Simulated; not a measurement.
# CdTeSe3: one candidate of a structure search, part 2 of 3

Aim: relax a trial structure of CdTeSe3 and see where it ends.

DFT PBE, scalar-relativistic, plane waves, PAW.

## Step 4: Final relaxation

The end of the coarse run is made exact in the group found at a tolerance of 0.06 Å and reduced to its primitive cell.

Contents of input.yaml:

```yaml
crystal:
  lattice:
    - [3.4944075939, 2.017497165, 3.5633718582]
    - [-3.4944075939, 2.017497165, 3.5633718582]
    - [0.0, -4.0349943299, 3.5633718582]
  atoms:
    - { symbol: Cd, position: [0.0, 0.0, 0.0] }
    - { symbol: Te, position: [0.5, 0.5, 0.5] }
    - { symbol: Se, position: [0.620655505, 0.379344495, 0.0] }
    - { symbol: Se, position: [0.0, 0.620655505, 0.379344495] }
    - { symbol: Se, position: [0.379344495, 0.0, 0.620655505] }
basis:
  ecutwfc: 420
kpoints:
  mp_grid: { grid: [6, 6, 6] }
hamiltonian:
  xc: pbe
scf:
  occupations: { method: gaussian, width: 0.02 }
output:
  forces: true
  stress: true
  eigenvalues: true
relax:
  adjacent_minimum: "off"
  f_tol: 0.01
  max_steps: 80
  cell: { stress_tol: 0.05 }
```

Run with:

```console
> dft run input.yaml --threads 1 --pin off --max-ram 2560MiB --backend cpu --events-out ev --progress --plain --runs-dir out
```

The program printed:

```text
Warning: RAYON_NUM_THREADS=1 ignored (pool sized by the plan → 1); use --threads N
Engine: dft, aarch64-unknown-linux-gnu
Pseudopotentials: kind: paw
Pseudopotential: Cd, paw, valence charge 20, recommended cutoff 420 eV (normal), Cd.paw
Pseudopotential: Te, paw, valence charge 16, recommended cutoff 420 eV (normal), Te.paw
Pseudopotential: Se, paw, valence charge 16, recommended cutoff 420 eV (normal), Se.paw
Functional definition: PBE
  parameter kappa = 0.804
  parameter beta = 0.06672455060314922
  exchange = pbe_x(kappa = kappa, mu = beta*pi^2/3)
  correlation = pbe_c(beta = beta)
Crystal: 5 atoms, lattice volume = 150.730 Å³
Basis set: ecut = 420 eV, 2927 PW (Γ), exchange–correlation on 72×72×72 points (8 copies of the dense FFT grid, shifted against one another)
Bands: 51, of which v1, the nominal top of the filled ones, is band 42 counted from 1 (41 counted from 0)
Symmetry: 6 space group operations
Space group: R32 (ITA 155), of the structure as read, at distance tolerance 5.3e-5 Å
k-points: 32 of 216 (time reversal used)
Non-local potential: Cd, projectors of the file, l = 0: 3, l = 1: 2, l = 2: 2, l = 3: 1
Non-local potential: Te, projectors of the file, l = 0: 2, l = 1: 2, l = 2: 2, l = 3: 2
Non-local potential: Se, projectors of the file, l = 0: 2, l = 1: 2, l = 2: 3, l = 3: 1
PAW form: soft (Blöchl's): semilocal exchange-correlation on the pseudo side does not see the compensation charge
PAW one-centre angular grid: Cd, 590 points (default); XC on 64 Gauss nodes
PAW one-centre angular grid: Te, 590 points (default); XC on 64 Gauss nodes
PAW one-centre angular grid: Se, 590 points (default); XC on 64 Gauss nodes
Initial density: superposition of atomic densities (neutral atoms: chi_scale 0, normalization atom), corrected by the library's trained network
Initial wavefunctions: pseudopotential atomic-orbital guess
Functional: x = pbe(κ = 0.804, μ = 0.2195149727645171), c = pbe(β = 0.06672455060314922)
SCF iter   1: F=—  HF=-31641.358388 eV  |F-HF|=—  |Δ(HF+E_count)|=         —  Δρ=2.34e-3  dr2=1.73e-2  ethr=1.77e-3  ⟨swp⟩=7.6  Hψ=6413  notcnv=0  defer=3
preconditioner: auto → LDOS  [metal: Δε(μ)=0.012 eV  Ē_g=10.503 eV  σ=0.020 eV  W_gap=0.32  n_scr=32 (ndim 8)  ℏωp=18.1 eV  f_vac=0.136  D(μ)=4.06/eV (n_scr^D=26)  β→1.0]
SCF iter   2: F=—  HF=-31641.358617 eV  |F-HF|=—  |Δ(HF+E_count)|=   2.29e-4  Δρ=1.04e-3  dr2=2.06e-3  ethr=2.06e-5  ⟨swp⟩=2.7  Hψ=2702  notcnv=0  defer=107
SCF iter   3: F=—  HF=-31641.358650 eV  |F-HF|=—  |Δ(HF+E_count)|=   3.33e-5  Δρ=9.97e-4  dr2=1.22e-3  ethr=2.45e-6  ⟨swp⟩=2.0  Hψ=3050  notcnv=0  defer=107
SCF iter   4: F=—  HF=-31641.358213 eV  |F-HF|=—  |Δ(HF+E_count)|=   4.38e-4  Δρ=1.70e-4  dr2=5.85e-5  ethr=1.45e-6  ⟨swp⟩=2.0  Hψ=2735  notcnv=0  defer=107
SCF iter   5: F=—  HF=-31641.358159 eV  |F-HF|=—  |Δ(HF+E_count)|=   5.37e-5  Δρ=3.31e-5  dr2=8.96e-7  ethr=6.97e-8  ⟨swp⟩=2.0  Hψ=2821  notcnv=0  defer=107
SCF iter   6: F=—  HF=-31641.358161 eV  |F-HF|=—  |Δ(HF+E_count)|=   1.43e-6  Δρ=8.69e-6  dr2=1.09e-7  ethr=1.19e-10  ⟨swp⟩=10.5  Hψ=7985  notcnv=0
SCF iter   7: F=-31641.358161 eV  HF=-31641.358161 eV  |F-HF|=4.10e-9  |Δ(HF+E_count)|=   8.73e-8  Δρ=1.88e-6  dr2=4.94e-9  ethr=1.19e-10  ⟨swp⟩=4.6  Hψ=5604  notcnv=0
SCF 1 converged in 7 iterations: F = -31641.358161 eV  dr2 = 4.94e-9
relax step   1: F+E_penalty+E_count = -31641.35816071 eV  Δ(F+E_penalty+E_count) = +0.000e0 eV  max|allowed force component| = 1.204e-1 eV/Å  Δτ_max = 0.0000 Å  P = +0.315 GPa  Ω = 150.730 Å³  (7 SCF iters, dr2 threshold 1.00e-7 eV, accepted)
Crystal: 5 atoms, lattice volume = 153.630 Å³
Basis set: ecut = 420 eV, 2987 PW (Γ), exchange–correlation on 72×72×72 points (8 copies of the dense FFT grid, shifted against one another)
Initial density: handed on by an earlier stage of this run
Initial wavefunctions: those handed on with the density
iter 1 solved again at ethr=1.28e-5 eV; its pass at ethr=3.10e-3 eV (dr2=1.07e-2 eV) is discarded
SCF iter   1: F=—  HF=-31641.367018 eV  |F-HF|=—  |Δ(HF+E_count)|=         —  Δρ=2.71e-3  dr2=1.08e-2  ethr=1.28e-5  ⟨swp⟩=3.4  Hψ=7217  notcnv=0
preconditioner: auto → LDOS  [metal: Δε(μ)=0.007 eV  Ē_g=10.419 eV  σ=0.020 eV  W_gap=0.19  n_scr=32 (ndim 8)  ℏωp=18.0 eV  f_vac=0.145  D(μ)=4.60/eV (n_scr^D=26)  β→1.0]
SCF iter   2: F=—  HF=-31641.365762 eV  |F-HF|=—  |Δ(HF+E_count)|=   1.26e-3  Δρ=1.58e-3  dr2=4.43e-3  ethr=1.28e-5  ⟨swp⟩=3.0  Hψ=3378  notcnv=0
SCF iter   3: F=—  HF=-31641.364183 eV  |F-HF|=—  |Δ(HF+E_count)|=   1.58e-3  Δρ=2.40e-4  dr2=1.78e-4  ethr=5.27e-6  ⟨swp⟩=2.8  Hψ=3090  notcnv=0
SCF iter   4: F=—  HF=-31641.364180 eV  |F-HF|=—  |Δ(HF+E_count)|=   3.20e-6  Δρ=1.19e-4  dr2=2.58e-5  ethr=2.12e-7  ⟨swp⟩=2.0  Hψ=2052  notcnv=0
SCF iter   5: F=—  HF=-31641.364175 eV  |F-HF|=—  |Δ(HF+E_count)|=   5.26e-6  Δρ=5.89e-5  dr2=4.84e-6  ethr=3.07e-8  ⟨swp⟩=2.0  Hψ=2885  notcnv=0
SCF iter   6: F=-31641.364173 eV  HF=-31641.364173 eV  |F-HF|=9.11e-8  |Δ(HF+E_count)|=   1.42e-6  Δρ=9.73e-6  dr2=2.02e-7  ethr=5.95e-10  ⟨swp⟩=4.8  Hψ=6959  notcnv=0
SCF 2 converged in 6 iterations: F = -31641.364173 eV  dr2 = 2.02e-7
relax step   2: F+E_penalty+E_count = -31641.36417308 eV  Δ(F+E_penalty+E_count) = -6.012e-3 eV  max|allowed force component| = 4.489e-2 eV/Å  Δτ_max = 0.0438 Å  P = -0.217 GPa  Ω = 153.630 Å³  energy of the carried Pulay correction = -3.962e-4 eV  (6 SCF iters, dr2 threshold 5.00e-7 eV, accepted)
Crystal: 5 atoms, lattice volume = 152.510 Å³
Basis set: ecut = 420 eV, 2945 PW (Γ), exchange–correlation on 72×72×72 points (8 copies of the dense FFT grid, shifted against one another)
iter 1 solved again at ethr=9.13e-7 eV; its pass at ethr=3.10e-3 eV (dr2=7.67e-4 eV) is discarded
SCF iter   1: F=—  HF=-31641.366079 eV  |F-HF|=—  |Δ(HF+E_count)|=         —  Δρ=5.76e-4  dr2=5.35e-4  ethr=9.13e-7  ⟨swp⟩=3.0  Hψ=6987  notcnv=0
preconditioner: auto → LDOS  [metal: Δε(μ)=0.011 eV  Ē_g=10.457 eV  σ=0.020 eV  W_gap=0.30  n_scr=32 (ndim 8)  ℏωp=18.0 eV  f_vac=0.141  D(μ)=3.22/eV (n_scr^D=20)  β→1.0]
SCF iter   2: F=—  HF=-31641.366043 eV  |F-HF|=—  |Δ(HF+E_count)|=   3.59e-5  Δρ=3.97e-4  dr2=2.57e-4  ethr=6.37e-7  ⟨swp⟩=2.0  Hψ=3219  notcnv=0
SCF iter   3: F=—  HF=-31641.365955 eV  |F-HF|=—  |Δ(HF+E_count)|=   8.79e-5  Δρ=7.32e-5  dr2=1.15e-5  ethr=3.06e-7  ⟨swp⟩=2.0  Hψ=2946  notcnv=0
SCF iter   4: F=—  HF=-31641.365954 eV  |F-HF|=—  |Δ(HF+E_count)|=   6.13e-7  Δρ=3.93e-5  dr2=2.33e-6  ethr=1.37e-8  ⟨swp⟩=2.0  Hψ=2896  notcnv=0
SCF iter   5: F=-31641.365953 eV  HF=-31641.365954 eV  |F-HF|=1.31e-7  |Δ(HF+E_count)|=   6.05e-7  Δρ=9.06e-6  dr2=1.72e-7  ethr=4.66e-10  ⟨swp⟩=3.2  Hψ=6602  notcnv=0
SCF 3 converged in 5 iterations: F = -31641.365953 eV  dr2 = 1.72e-7
relax step   3: F+E_penalty+E_count = -31641.36595341 eV  Δ(F+E_penalty+E_count) = -1.780e-3 eV  max|allowed force component| = 4.766e-3 eV/Å  Δτ_max = 0.0082 Å  P = +0.017 GPa  Ω = 152.510 Å³  energy of the carried Pulay correction = -2.446e-4 eV  (5 SCF iters, dr2 threshold 3.91e-7 eV, accepted)
Basis set: ecut = 420 eV, 2945 PW (Γ), exchange–correlation on 80×80×80 points (8 copies of the dense FFT grid, shifted against one another)
Initial wavefunctions: pseudopotential atomic-orbital guess (no wavefunctions were taken with the density)
iter 1 solved again at ethr=1.87e-7 eV; its pass at ethr=3.10e-3 eV (dr2=1.57e-4 eV) is discarded
SCF iter   1: F=—  HF=-31641.362018 eV  |F-HF|=—  |Δ(HF+E_count)|=         —  Δρ=2.87e-4  dr2=3.43e-6  ethr=1.87e-7  ⟨swp⟩=3.9  Hψ=10693  notcnv=0
preconditioner: auto → LDOS  [metal: Δε(μ)=0.011 eV  Ē_g=10.453 eV  σ=0.020 eV  W_gap=0.29  n_scr=32 (ndim 8)  ℏωp=18.0 eV  f_vac=0.144  D(μ)=3.36/eV (n_scr^D=20)  β→1.0]
SCF iter   2: F=—  HF=-31641.366201 eV  |F-HF|=—  |Δ(HF+E_count)|=   4.18e-3  Δρ=1.29e-5  dr2=5.24e-7  ethr=4.08e-9  ⟨swp⟩=2.3  Hψ=2392  notcnv=0
SCF iter   3: F=—  HF=-31641.366201 eV  |F-HF|=—  |Δ(HF+E_count)|=   7.07e-8  Δρ=6.30e-6  dr2=6.32e-8  ethr=6.24e-10  ⟨swp⟩=2.0  Hψ=2209  notcnv=0
SCF iter   4: F=—  HF=-31641.366201 eV  |F-HF|=—  |Δ(HF+E_count)|=   3.13e-7  Δρ=5.72e-6  dr2=3.68e-8  ethr=7.52e-11  ⟨swp⟩=2.0  Hψ=2978  notcnv=0
SCF iter   5: F=—  HF=-31641.366201 eV  |F-HF|=—  |Δ(HF+E_count)|=   1.21e-8  Δρ=9.33e-7  dr2=1.12e-9  ethr=4.38e-11  ⟨swp⟩=2.0  Hψ=2933  notcnv=0
SCF iter   6: F=—  HF=-31641.366201 eV  |F-HF|=—  |Δ(HF+E_count)|=  5.57e-10  Δρ=2.20e-7  dr2=1.35e-10  ethr=1.34e-12  ⟨swp⟩=2.0  Hψ=2978  notcnv=0
SCF iter   7: F=-31641.366201 eV  HF=-31641.366201 eV  |F-HF|=3.64e-11  |Δ(HF+E_count)|=  1.56e-10  Δρ=7.24e-8  dr2=1.11e-11  ethr=1.00e-12  ⟨swp⟩=4.4  Hψ=5591  notcnv=0
SCF 4 converged in 7 iterations: F = -31641.366201 eV  dr2 = 1.11e-11
relax step   4: F+E_penalty+E_count = -31641.36620120 eV  Δ(F+E_penalty+E_count) = -2.478e-4 eV  max|allowed force component| = 4.797e-3 eV/Å  Δτ_max = 0.0000 Å  P = +0.016 GPa  Ω = 152.510 Å³  stress off target by 3.27e-2 GPa  SCF on the basis re-selected at this cell (its energy is not comparable with the rows above)  (7 SCF iters)
basis re-selected at this cell: Δ(F+E_penalty+E_count) = -2.478e-4 eV, ΔP = -0.001 GPa vs the last step (what re-selecting the basis moved, of the pressure what is left beyond the Pulay correction that the steps carried, after the strain that the cell walked since its last selection, with what the two solves' SCF thresholds leave and, on support functions, any second-order correction that the steps lacked; it is no measure of the basis error at this ecutwfc). The dense FFT grid was sized anew with the basis: this SCF ran on 40×40×40 points, the steps before it on 36×36×36, so part of this shift can come from that change (see relax.cell in the input reference). This SCF's stress stands 3.27e-2 GPa from its target on what of the cell is left free (relax.cell.stress_tol is 5.00e-2 GPa) and its largest allowed force component is 4.80e-3 eV/Å (relax.f_tol is 1.00e-2 eV/Å): within both
SCF converged after 7 iterations
Free energy (F): -31641.366201 eV
Harris-Foulkes:  -31641.366201 eV  (|F-HF|=3.64e-11)
Internal energy: -31641.365528 eV  (E = F + TS)
E sigma→0 (E₀):  -31641.365864 eV
Entropy (-TS):   -0.000674 eV (-0.135 meV/atom)
Fermi energy:    6.980104 eV
--- Per-component energies (eV) ---
  E_band       = -2023.424784
  E_kinetic    = 1036.462272
  E_local      = -13069.663965  (includes V_loc(G=0)·N_el)
  E_nonlocal   = -2063.584826
  E_hartree    = 6476.732205
  E_xc         = -610.999674
  E_vxc        = -616.495525  (∫ρ·V_xc dr)
  E_paw        = -14479.392606  (= ΣΔE_a)
  E_vpaw       = -263.605199  (= ΣTr[D̂ρ^β])
  E_aug_tail   = -0.001960  (compensation charges beyond the density's cutoff)
  E_ewald      = -8930.916975
  E_smearing   = -0.000674  (= −TS)
  E_closure    = 0.000000  (closes the sum)
  Σ components = -31641.366201   (vs F -31641.366201, Δ=0.00e0)
--- Forces (eV/Å), atoms counted from 1 ---
  atom   1  Cd    -0.00000000     0.00000000    -0.00000000
  atom   2  Te    -0.00000000     0.00000000    -0.00000000
  atom   3  Se    -0.00479674    -0.00000000     0.00000000
  atom   4  Se     0.00239837    -0.00415410     0.00000000
  atom   5  Se     0.00239837     0.00415410    -0.00000000
  max |Σ_I F_I| component: 4.42e-17 eV/Å
--- Stress (GPa, compression-positive) ---
        0.032656       0.000000       0.000000
        0.000000       0.032656      -0.000000
        0.000000      -0.000000      -0.016368
  P = ⅓ Tr σ = 0.0163 GPa (0.163 kbar)
--- Band table (eV; the first three rows and the last of 32) ---
  k-point 0: bands = ["-95.3044", "-56.4234", "-56.3422", "-56.3422", "-40.3959", "-40.3956", "-40.3956", "-40.3811", "-40.3811", "-40.3811", "-40.2906", "-40.2897", "-40.2897", "-40.2059", "-40.2059", "-40.2058", "-40.1931", "-40.1931", "-40.1931", "-31.1973", "-31.1910", "-31.1910", "-31.1764", "-31.1764", "-7.2272", "-5.1029", "-5.1029", "-2.8765", "-1.2279", "-1.2279", "-1.1777", "-1.1777", "-1.1428", "1.6177", "2.1029", "2.1029", "4.0578", "4.6701", "4.6701", "6.2423", "6.2423", "6.3780", "8.4370", "8.4370", "8.9538", "10.1214", "11.8369", "12.9022", "13.1445", "13.1445", "14.4881"]
  k-point 1: bands = ["-95.3044", "-56.4234", "-56.3422", "-56.3422", "-40.3959", "-40.3956", "-40.3955", "-40.3811", "-40.3811", "-40.3811", "-40.2905", "-40.2898", "-40.2896", "-40.2059", "-40.2059", "-40.2058", "-40.1931", "-40.1931", "-40.1931", "-31.1973", "-31.1910", "-31.1910", "-31.1764", "-31.1764", "-7.1487", "-5.2539", "-5.0390", "-3.0142", "-1.2302", "-1.2289", "-1.1866", "-1.1814", "-1.1400", "1.6445", "1.9385", "2.7319", "3.7243", "4.6389", "5.0753", "5.9328", "6.1929", "6.4128", "8.0367", "8.7257", "9.2863", "10.2562", "11.4963", "12.6117", "13.2075", "13.5453", "14.2208"]
  k-point 2: bands = ["-95.3044", "-56.4234", "-56.3422", "-56.3422", "-40.3959", "-40.3957", "-40.3955", "-40.3811", "-40.3811", "-40.3811", "-40.2904", "-40.2900", "-40.2895", "-40.2059", "-40.2059", "-40.2058", "-40.1931", "-40.1931", "-40.1931", "-31.1973", "-31.1910", "-31.1910", "-31.1764", "-31.1763", "-6.9554", "-5.5033", "-5.0157", "-3.2357", "-1.2349", "-1.2281", "-1.2007", "-1.1854", "-1.1364", "1.7448", "1.9320", "3.3627", "3.5518", "4.8460", "5.4310", "5.5537", "6.0667", "6.4936", "7.6459", "8.9263", "9.6362", "10.0421", "11.1071", "12.0415", "13.2989", "13.9341", "14.3707"]
  k-point 31: bands = ["-95.3044", "-56.4234", "-56.3422", "-56.3422", "-40.3958", "-40.3958", "-40.3954", "-40.3812", "-40.3812", "-40.3810", "-40.2901", "-40.2901", "-40.2897", "-40.2059", "-40.2059", "-40.2058", "-40.1931", "-40.1931", "-40.1931", "-31.1973", "-31.1909", "-31.1909", "-31.1763", "-31.1763", "-5.6157", "-5.4465", "-5.4465", "-5.3060", "-1.2016", "-1.2016", "-1.1986", "-1.1842", "-1.1842", "2.7921", "2.8266", "2.8266", "3.8385", "5.3763", "5.3763", "6.3755", "6.6725", "6.9027", "6.9027", "7.9013", "7.9013", "10.5103", "12.2520", "13.4636", "13.4636", "14.1917", "14.5316"]
--- Relaxed structure (3 steps of the walk, 3 accepted, 1 SCFs on fresh bases) ---
  F+E_penalty+E_count = -31641.36620120 eV   max|allowed force component| = 4.797e-3 eV/Å   (the final SCF, on the basis selected at the relaxed cell)
  cell:  # Å, volume = 152.5096 Å³
    - [3.5220051406813213, 2.033430616076207, 3.549169120474806]
    - [-3.5220051406813213, 2.033430616076207, 3.549169120474806]
    - [2.3586245664768677e-18, -4.066861232102613, 3.549169120503339]
  atoms:
    - { symbol: Cd, position: [-3.456253735188644e-34, 2.1805517631028647e-35, 2.517559036880354e-34] }
    - { symbol: Te, position: [0.5000000000000001, 0.5000000000000001, 0.5000000000000001] }
    - { symbol: Se, position: [0.6257527951750257, 0.3742472048249745, 0.0] }
    - { symbol: Se, position: [0.0, 0.6257527951750256, 0.3742472048249744] }
    - { symbol: Se, position: [0.3742472048249745, 5.551115123125783e-17, 0.6257527951750257] }
```

It took 2 min on 1 thread of Arm Neoverse V1, shared host; peak memory 0.51 GiB.

Relaxation path:

| step | E - E(step 1) (eV/cell) | largest force component (eV/Å) | pressure (GPa) | volume (Å³) |
| --- | --- | --- | --- | --- |
| 1 | 0.0000 | 0.1204 | 0.31 | 150.73 |
| 2 | -0.0060 | 0.0449 | -0.22 | 153.63 |
| 3 | -0.0078 | 0.0048 | 0.02 | 152.51 |
| 4 | -0.0080 | 0.0048 | 0.02 | 152.51 |

Step 1 is the start. Step 4 repeats the geometry before it on a plane-wave basis chosen anew for that cell, so its energy need not be comparable with the rows above.

Lengths and angles in the start's conventional setting:

|  | before | after | change |
| --- | --- | --- | --- |
| a (Å) | 6.989 | 7.044 | +0.8 % |
| b (Å) | 6.989 | 7.044 | +0.8 % |
| c (Å) | 10.690 | 10.648 | -0.4 % |
| volume (Å³/atom) | 30.15 | 30.50 | +1.2 % |
| shortest distance (Å) | 2.651 | 2.636 | -0.6 % |
| space group (0.01 Å) | R32 | R32 | same |

The run keeps the 6 symmetry operations of the start, so it could not have lowered the symmetry.

## Step 5: The same system, input altered

Contents of input.yaml:

```yaml
crystal:
  lattice:
    - [3.5220051407, 2.0334306161, 3.5491691205]
    - [-3.5220051407, 2.0334306161, 3.5491691205]
    - [0.0, -4.0668612321, 3.5491691205]
  atoms:
    - { symbol: Cd, position: [0.0, 0.0, 0.0] }
    - { symbol: Te, position: [0.5, 0.5, 0.5] }
    - { symbol: Se, position: [0.6257527952, 0.3742472048, 0.0] }
    - { symbol: Se, position: [0.0, 0.6257527952, 0.3742472048] }
    - { symbol: Se, position: [0.3742472048, 0.0, 0.6257527952] }
basis:
  ecutwfc: 420
  ecutrho_ratio: 0
kpoints:
  mp_grid: { grid: [6, 6, 6] }
hamiltonian:
  xc: pbe
scf:
  occupations: { method: gaussian, width: 0.02 }
  max_iter: 60
output:
  forces: true
  eigenvalues: true
  stress: true
```

Run with:

```console
> dft run input.yaml --threads 1 --pin off --max-ram 2560MiB --backend cpu --events-out ev --progress --plain --runs-dir out
```

The program printed:

```text
Error: invalid value for `basis.ecutrho_ratio`: must be in [1, 1024]; got 0
```

Wall time 0.09 s (1 thread of Arm Neoverse V1, shared host); peak memory 0.075 GiB.

## Step 6: Diagnosis

The run ended at the input check. The line that matters: «invalid value for `basis.ecutrho_ratio`: must be in [1, 1024]; got 0»

In the input, basis.ecutrho_ratio is 0. A value lies outside the range that the key allows.

What to do: delete basis.ecutrho_ratio (the default then holds).

[end of part 2 of 3]
